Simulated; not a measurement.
# Pt: biaxial against axial strain

Aim: for Pt, map the energy over biaxial and axial strain.

Program: an electronic-structure code. Level of theory: DFT r2SCAN, scalar-relativistic, plane waves, PAW. These are calculated values, not measurements.

1 further run of the same task is left out (set aside as unsound or not needed).

## 1. The system as given

The structure is cubic, space group Im-3m (No. 229). The conventional cell has a = 3.168 Å, b = 3.168 Å, c = 3.168 Å, α = 90.00°, β = 90.00°, γ = 90.00°. Pt (site symmetry m-3m) has 8 Pt at 2.74 Å as nearest neighbours.

As a file:

```
Pt
1.0
    -1.58422    1.58422    1.58422
     1.58422   -1.58422    1.58422
     1.58422    1.58422   -1.58422
Pt
1
Direct
  0.00000 0.00000 0.00000
```

The structure comes from the Materials Project (structure only).

## 2. Quick check of gap, pressure and forces

The input, input.yaml:

```yaml
crystal:
  lattice:
    - [-1.58422, 1.58422, 1.58422]
    - [1.58422, -1.58422, 1.58422]
    - [1.58422, 1.58422, -1.58422]
  atoms:
    - { symbol: Pt, position: [0.0, 0.0, 0.0] }
basis:
  ecutwfc: 500
kpoints:
  mp_grid: { grid: [8, 8, 8] }
hamiltonian:
  xc: r2scan
scf:
  occupations: { method: gaussian, width: 0.1 }
output:
  forces: true
  stress: true
  eigenvalues: true
```

What it wrote (excerpt; [...] marks lines left out):

```text
[...]
SCF converged after 6 iterations
Free energy (F): -12536.623332 eV
[...]
E sigma→0 (E₀):  -12536.615912 eV
Entropy (-TS):   -0.014840 eV (-14.840 meV/atom)
Fermi energy:    21.427451 eV
[...]
--- Forces (eV/Å), atoms counted from 1 ---
  atom   1  Pt    -0.00000000     0.00000000    -0.00000000
[...]
--- Stress (GPa, compression-positive) ---
       -5.108359      -0.000000      -0.000000
        0.000000      -5.108359      -0.000000
        0.000000      -0.000000      -5.108359
  P = ⅓ Tr σ = -5.1084 GPa (-51.084 kbar)
--- Band table (eV; the first three rows and the last of 29) ---
  k-point 0: bands = ["-78.7162", "-32.1317", "-32.1317", "-32.1317", "11.7087", "17.7896", "17.7896", "17.7896", "20.2646", "20.2646", "39.2929", "39.2929", "39.2929"]
[...]
```


No relaxation comes first: the listed cell is the starting point.

## 3. The reference: the undisturbed cell on the scan's mesh

Edit input.yaml of step 2 so:

```diff
@@ -10,3 +10,3 @@
 kpoints:
-  mp_grid: { grid: [8, 8, 8] }
+  mp_grid: { grid: [22, 22, 22] }
 hamiltonian:
@@ -14,3 +14,3 @@
 scf:
-  occupations: { method: gaussian, width: 0.1 }
+  occupations: { method: gaussian, width: 0.15 }
 output:
```

What it wrote (excerpt; [...] marks lines left out):

```text
Warning: RAYON_NUM_THREADS=1 ignored (pool sized by the plan → 1); use --threads N
[...]
Pseudopotentials: kind: paw
Pseudopotential: Pt, paw, valence charge 18, recommended cutoff 500 eV (meta_gga), Pt.paw
Functional definition: r2SCAN
[...]
Crystal: 1 atoms, lattice volume = 15.904 Å³
Basis set: ecut = 500 eV, 381 PW (Γ), exchange–correlation on 96×96×96 points (64 copies of the dense FFT grid, shifted against one another)
Bands: 13, of which v1, the nominal top of the filled ones, is band 9 counted from 1 (8 counted from 0)
Symmetry: 48 space group operations
Space group: Im-3m (ITA 229), of the structure as read, at distance tolerance 2.5e-5 Å
k-points: 328 of 10648
[...]
SCF iter   1: F=—  HF=-12536.685438 eV  |F-HF|=—  |Δ(HF+E_count)|=         —  Δρ=1.54e-2  dr2=3.27e-2  dr2_τ=1.59e-2  ethr=1.77e-3  ⟨swp⟩=4.9  Hψ=23015  notcnv=0
[...]
SCF iter   6: F=-12536.689363 eV  HF=-12536.689363 eV  |F-HF|=2.95e-9  |Δ(HF+E_count)|=   4.40e-7  Δρ=1.46e-5  dr2=9.10e-9  dr2_τ=1.91e-8  ethr=5.56e-10  ⟨swp⟩=5.3  Hψ=18576  notcnv=0
[...]
SCF converged after 6 iterations
Free energy (F): -12536.689363 eV
[...]
E sigma→0 (E₀):  -12536.683110 eV
Entropy (-TS):   -0.012507 eV (-12.507 meV/atom)
Fermi energy:    21.331715 eV
[...]
--- Forces (eV/Å), atoms counted from 1 ---
  atom   1  Pt    -0.00000000    -0.00000000     0.00000000
[...]
--- Stress (GPa, compression-positive) ---
       -6.487517      -0.000000      -0.000000
       -0.000000      -6.487517       0.000000
        0.000000      -0.000000      -6.487517
  P = ⅓ Tr σ = -6.4875 GPa (-64.875 kbar)
--- Band table (eV; the first three rows and the last of 328) ---
  k-point 0: bands = ["-78.7540", "-32.1647", "-32.1647", "-32.1647", "11.7026", "17.7693", "17.7693", "17.7693", "20.2439", "20.2439", "39.2973", "39.2973", "39.2973"]
[...]
```


Reference values: F = -12536.6894 eV; pressure -6.49 GPa; largest force 0.000 eV/Å; gap on the mesh none (metal).

## 4. Setting up biaxial against axial strain

The cell is strained by p along both x and y and by q along z, with fractional coordinates fixed.

## 5. Point p = -0.050, q = -0.050

Edit input.yaml of step 3 so:

```diff
@@ -2,5 +2,5 @@
   lattice:
-    - [-1.58422, 1.58422, 1.58422]
-    - [1.58422, -1.58422, 1.58422]
-    - [1.58422, 1.58422, -1.58422]
+    - [-1.505009, 1.505009, 1.505009]
+    - [1.505009, -1.505009, 1.505009]
+    - [1.505009, 1.505009, -1.505009]
   atoms:
```

What it wrote (excerpt; [...] marks lines left out):

```text
Warning: RAYON_NUM_THREADS=1 ignored (pool sized by the plan → 1); use --threads N
[...]
[... 3 set-up lines as earlier in the session ...]
[...]
Crystal: 1 atoms, lattice volume = 13.636 Å³
Basis set: ecut = 500 eV, 369 PW (Γ), exchange–correlation on 80×80×80 points (64 copies of the dense FFT grid, shifted against one another)
Bands: 13, of which v1, the nominal top of the filled ones, is band 9 counted from 1 (8 counted from 0)
[... 1 set-up line as earlier in the session ...]
Space group: Im-3m (ITA 229), of the structure as read, at distance tolerance 2.4e-5 Å
k-points: 328 of 10648
[...]
SCF iter   1: F=—  HF=-12536.456745 eV  |F-HF|=—  |Δ(HF+E_count)|=         —  Δρ=1.44e-2  dr2=2.16e-2  dr2_τ=2.53e-2  ethr=1.77e-3  ⟨swp⟩=5.0  Hψ=23759  notcnv=0
[...]
SCF iter   6: F=-12536.465781 eV  HF=-12536.465781 eV  |F-HF|=1.11e-9  |Δ(HF+E_count)|=   1.86e-7  Δρ=8.93e-6  dr2=5.05e-9  dr2_τ=5.04e-9  ethr=2.97e-10  ⟨swp⟩=2.7  Hψ=16097  notcnv=0
[...]
SCF converged after 6 iterations
Free energy (F): -12536.465781 eV
[...]
E sigma→0 (E₀):  -12536.460678 eV
Entropy (-TS):   -0.010206 eV (-10.206 meV/atom)
Fermi energy:    26.117135 eV
[...]
--- Forces (eV/Å), atoms counted from 1 ---
  atom   1  Pt    -0.00000000     0.00000000    -0.00000000
[...]
--- Stress (GPa, compression-positive) ---
       46.127023      -0.000000      -0.000000
        0.000000      46.127023       0.000000
       -0.000000       0.000000      46.127023
  P = ⅓ Tr σ = 46.1270 GPa (461.270 kbar)
--- Band table (eV; the first three rows and the last of 328) ---
  k-point 0: bands = ["-74.4752", "-27.7692", "-27.7692", "-27.7692", "14.7834", "21.6288", "21.6288", "21.6288", "24.7361", "24.7361", "43.9614", "43.9614", "43.9614"]
[...]
```

Run time: 3.1 s. Hardware: 1 thread of an x86-64 CPU, shared host; peak memory 0.44 GiB.

## 6. Point p = -0.050, q = 0.000

Edit input.yaml of step 5 so:

```diff
@@ -2,5 +2,5 @@
   lattice:
-    - [-1.505009, 1.505009, 1.505009]
-    - [1.505009, -1.505009, 1.505009]
-    - [1.505009, 1.505009, -1.505009]
+    - [-1.505009, 1.505009, 1.58422]
+    - [1.505009, -1.505009, 1.58422]
+    - [1.505009, 1.505009, -1.58422]
   atoms:
```

What it wrote (excerpt; [...] marks lines left out):

```text
[...]
SCF converged after 6 iterations
Free energy (F): -12536.629114 eV
[...]
E sigma→0 (E₀):  -12536.623708 eV
Entropy (-TS):   -0.010811 eV (-10.811 meV/atom)
Fermi energy:    24.454203 eV
[...]
--- Forces (eV/Å), atoms counted from 1 ---
  atom   1  Pt     0.00000000     0.00000000     0.00000000
[...]
--- Stress (GPa, compression-positive) ---
       21.984993      -0.000000       0.000000
       -0.000000      21.984993       0.000000
        0.000000       0.000000      27.378370
  P = ⅓ Tr σ = 23.7828 GPa (237.828 kbar)
--- Band table (eV; the first three rows and the last of 834) ---
  k-point 0: bands = ["-75.9816", "-29.3227", "-29.3227", "-29.3151", "13.6894", "20.1383", "20.1383", "20.6273", "22.8236", "23.4325", "41.6610", "42.7344", "42.7344"]
[...]
```

It took 8 s on 1 thread of an x86-64 CPU, shared host; peak memory 0.54 GiB.

## 7. At p = -0.050, q = 0.050

Edit input.yaml of step 6 so:

```diff
@@ -2,5 +2,5 @@
   lattice:
-    - [-1.505009, 1.505009, 1.58422]
-    - [1.505009, -1.505009, 1.58422]
-    - [1.505009, 1.505009, -1.58422]
+    - [-1.505009, 1.505009, 1.663431]
+    - [1.505009, -1.505009, 1.663431]
+    - [1.505009, 1.505009, -1.663431]
   atoms:
```

What it wrote (excerpt; [...] marks lines left out):

```text
[...]
SCF converged after 6 iterations
Free energy (F): -12536.714469 eV
[...]
E sigma→0 (E₀):  -12536.708886 eV
Entropy (-TS):   -0.011166 eV (-11.166 meV/atom)
Fermi energy:    22.959681 eV
[...]
--- Forces (eV/Å), atoms counted from 1 ---
  atom   1  Pt     0.00000000    -0.00000000    -0.00000000
[...]
--- Stress (GPa, compression-positive) ---
        4.657307      -0.000000      -0.000000
       -0.000000       4.657307      -0.000000
       -0.000000      -0.000000      11.138894
  P = ⅓ Tr σ = 6.8178 GPa (68.178 kbar)
--- Band table (eV; the first three rows and the last of 834) ---
  k-point 0: bands = ["-77.3536", "-30.7293", "-30.7293", "-30.7247", "12.7054", "18.8460", "18.8460", "19.6962", "21.1022", "22.1148", "39.6768", "41.6048", "41.6048"]
[...]
```

Wall time 9.2 s (1 thread of an x86-64 CPU, shared host); peak memory 0.55 GiB.

## 8. Point p = 0.000, q = -0.050

Edit input.yaml of step 7 so:

```diff
@@ -2,5 +2,5 @@
   lattice:
-    - [-1.505009, 1.505009, 1.663431]
-    - [1.505009, -1.505009, 1.663431]
-    - [1.505009, 1.505009, -1.663431]
+    - [-1.58422, 1.58422, 1.505009]
+    - [1.58422, -1.58422, 1.505009]
+    - [1.58422, 1.58422, -1.505009]
   atoms:
```

What it wrote (excerpt; [...] marks lines left out):

```text
Warning: RAYON_NUM_THREADS=1 ignored (pool sized by the plan → 1); use --threads N
[...]
[... 3 set-up lines as earlier in the session ...]
[...]
Crystal: 1 atoms, lattice volume = 15.109 Å³
Basis set: ecut = 500 eV, 373 PW (Γ), exchange–correlation on 80×80×80 points (64 copies of the dense FFT grid, shifted against one another)
Bands: 13, of which v1, the nominal top of the filled ones, is band 9 counted from 1 (8 counted from 0)
Symmetry: 16 space group operations
Space group: I4/mmm (ITA 139), of the structure as read, at distance tolerance 2.5e-5 Å
k-points: 834 of 10648
[...]
SCF iter   1: F=—  HF=-12536.694165 eV  |F-HF|=—  |Δ(HF+E_count)|=         —  Δρ=1.49e-2  dr2=2.77e-2  dr2_τ=1.78e-2  ethr=1.77e-3  ⟨swp⟩=5.0  Hψ=59029  notcnv=0
[...]
SCF iter   6: F=-12536.699703 eV  HF=-12536.699703 eV  |F-HF|=1.74e-8  |Δ(HF+E_count)|=   1.38e-7  Δρ=1.51e-5  dr2=1.15e-8  dr2_τ=1.72e-9  ethr=2.47e-10  ⟨swp⟩=2.2  Hψ=38832  notcnv=0
[...]
SCF converged after 6 iterations
Free energy (F): -12536.699703 eV
[...]
E sigma→0 (E₀):  -12536.693773 eV
Entropy (-TS):   -0.011860 eV (-11.860 meV/atom)
Fermi energy:    22.856075 eV
[...]
--- Forces (eV/Å), atoms counted from 1 ---
  atom   1  Pt    -0.00000000     0.00000000     0.00000000
[...]
--- Stress (GPa, compression-positive) ---
        8.398205       0.000000       0.000000
        0.000000       8.398205       0.000000
        0.000000       0.000000       2.858320
  P = ⅓ Tr σ = 6.5516 GPa (65.516 kbar)
--- Band table (eV; the first three rows and the last of 834) ---
  k-point 0: bands = ["-77.4097", "-30.7955", "-30.7817", "-30.7817", "12.6635", "18.6902", "19.1738", "19.1738", "21.3232", "21.9423", "40.4415", "40.4415", "41.5730"]
[...]
```

Run time: 9.3 s. Hardware: 1 thread of an x86-64 CPU, shared host; peak memory 0.55 GiB.

(Part 1 of 2 ends here.)
